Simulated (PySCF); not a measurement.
# C₇H₇N: geometry, NMR shifts, spin-spin couplings and electronic excitations

Aim: predict the NMR shifts, spin-spin couplings and electronic excitations of C₇H₇N (`C=Cc1ccncc1`).

The runs use PySCF 2.14.0, with density-fitted response routines of our own; the level of theory stands in each step. All values are computed, except where a source is named. Atoms are numbered from 0 throughout.

### 1 Starting geometry

15 atoms, charge 0, multiplicity 1; geometry from: GFN2-xTB.

Bonds of the start (Å): C0–C1 1.33, C1–C2 1.46, C2–C3 1.40, C3–C4 1.38, C4–N5 1.32, N5–C6 1.32, C6–C7 1.38, C7–C2 1.40, C0–H8 1.08, C0–H9 1.08, C1–H10 1.08, C3–H11 1.08, C4–H12 1.08, C6–H13 1.08, C7–H14 1.08.

### 2 Geometry optimisation at PBE0-D3(BJ)/def2-SVP

The job: settings as JSON, then the geometry in Å.

```
{"job": {"xc": "PBE0", "basis": "def2-SVP", "d3": "d3bj", "grid": 1, "kind": "geom"}, "charge": 0, "multiplicity": 1}
C     -2.444062     0.997780     0.052456
C     -1.693337    -0.069347    -0.190479
C     -0.242397    -0.150274    -0.070378
C      0.564504     0.918567     0.326286
C      1.933032     0.731742     0.406934
N      2.538005    -0.411440     0.128597
C      1.780912    -1.428332    -0.247837
C      0.404122    -1.353774    -0.363303
H     -3.513734     0.967502    -0.063175
H     -2.032266     1.939039     0.373542
H     -2.168184    -0.988667    -0.511160
H      0.138982     1.879327     0.568603
H      2.585564     1.540236     0.711158
H      2.309525    -2.347167    -0.467360
H     -0.165079    -2.217203    -0.675795
```

**Question.** This job is followed by: GIAO PBE0/pcSseg-1 NMR shielding, non-relativistic, gas phase; B3LYP/pcJ-1 indirect spin-spin coupling, non-relativistic, gas phase; TDDFT CAM-B3LYP/def2-SVPD, vertical, gas phase, core orbitals frozen in the response; GIAO KT3/pcSseg-1 NMR shielding, non-relativistic, gas phase. What will the session give for the following? point group; rotational constants (main isotopes); 13C shifts against TMS (PBE0/pcSseg-1, means over atoms taken as alike); 1H shifts against TMS (PBE0/pcSseg-1, means over atoms taken as alike); 15N shifts against NH3 (PBE0/pcSseg-1); largest coupling of the table (B3LYP/pcJ-1); lowest singlet (CAM-B3LYP/def2-SVPD); brightest single state of those computed; lowest triplet; vertical ionisation energy (ΔSCF); vertical electron affinity (ΔSCF); range of the shift of N5.

**Answer**, as computed:

```
                                                               quantity                                                   value
                                                            point group                                                      Cs
                                   rotational constants (main isotopes)                                    5.46, 1.55, 1.20 GHz
13C shifts against TMS (PBE0/pcSseg-1, means over atoms taken as alike)                   156.4, 147.0, 143.8, 124.7, 124.1 ppm
 1H shifts against TMS (PBE0/pcSseg-1, means over atoms taken as alike)                        8.75, 7.18, 6.64, 6.50, 5.78 ppm
                                 15N shifts against NH3 (PBE0/pcSseg-1)                                               363.9 ppm
                               measured, and computed on the same scale  H10 δ 6.61, 6.64; H8 δ 5.42, 5.78; H9 δ 5.91, 6.50 ppm
                            largest coupling of the table (B3LYP/pcJ-1)                                1J(C,H) C4–H12, 186.2 Hz
                                   lowest singlet (CAM-B3LYP/def2-SVPD)                             4.77 eV (260 nm), f = 0.003
                               brightest single state of those computed                             state 6, 6.68 eV, f = 0.434
                                                         lowest triplet                                                 3.31 eV
                                      vertical ionisation energy (ΔSCF)                                                 9.18 eV
                                      vertical electron affinity (ΔSCF)        -0.04 eV (unbound: the value hangs on the basis)
                                               range of the shift of N5                                      332.7 to 363.9 ppm
```

Relaxing lowered the energy by 0.045 eV in 2 steps; the close pair that moved most is C0–H9, from 1.076 to 1.093 Å. No frequency check was run at this level, so the end point may be a saddle. At PBE0/pcSseg-1: Shielding is most anisotropic at N5 (span 723 ppm, paramagnetic term -430 ppm). Against the measured 1H shifts the unscaled results are off by 0.33 ppm on average (signed mean +0.33, 3 signals). Vibration, temperature and solvent are missing from the calculation, and it holds one conformer, so part of the miss against the measured shifts is not the functional's. Of the pairs tabulated at B3LYP/pcJ-1, C4–H12 (mean over like pairs) couples most strongly (186.2 Hz; Fermi contact 185.5 Hz). Couplings across rotatable bonds belong to this one conformer; where others are populated, the observed values are averages. The 2 measured couplings differ from the computed sizes by 1.5 Hz on average; vibrational averaging and surroundings are not included. The orbital energy would give 8.51 eV for ionisation, ΔSCF gives 9.18 eV. In ppm, N5 moves most: its shift spreads over 31.2 ppm, from 332.7 (KT3/pcSseg-1) to 363.9 (PBE0/pcSseg-1).

**Sources of the measured values.**

Pretsch, Buehlmann, Badertscher, Structure Determination of Organic Compounds, 4th ed. (2009) reports, for a solution: 1H shift of H10 against TMS 6.61 ppm; 1H shift of H8 against TMS 5.42 ppm; 1H shift of H9 against TMS 5.91 ppm.

Wall times with 15 atoms in the input: PBE0/pcSseg-1 NMR shielding, 26 s; KT3/pcSseg-1 NMR shielding, 32 s; PBE0-D3(BJ)/def2-SVP geometry optimisation, 38 s; B3LYP/pcJ-1 indirect spin-spin coupling, 1.9 min; TDDFT CAM-B3LYP/def2-SVPD, 4.3 min. They ran on one thread (processor not recorded). This isn't a like-for-like benchmark.
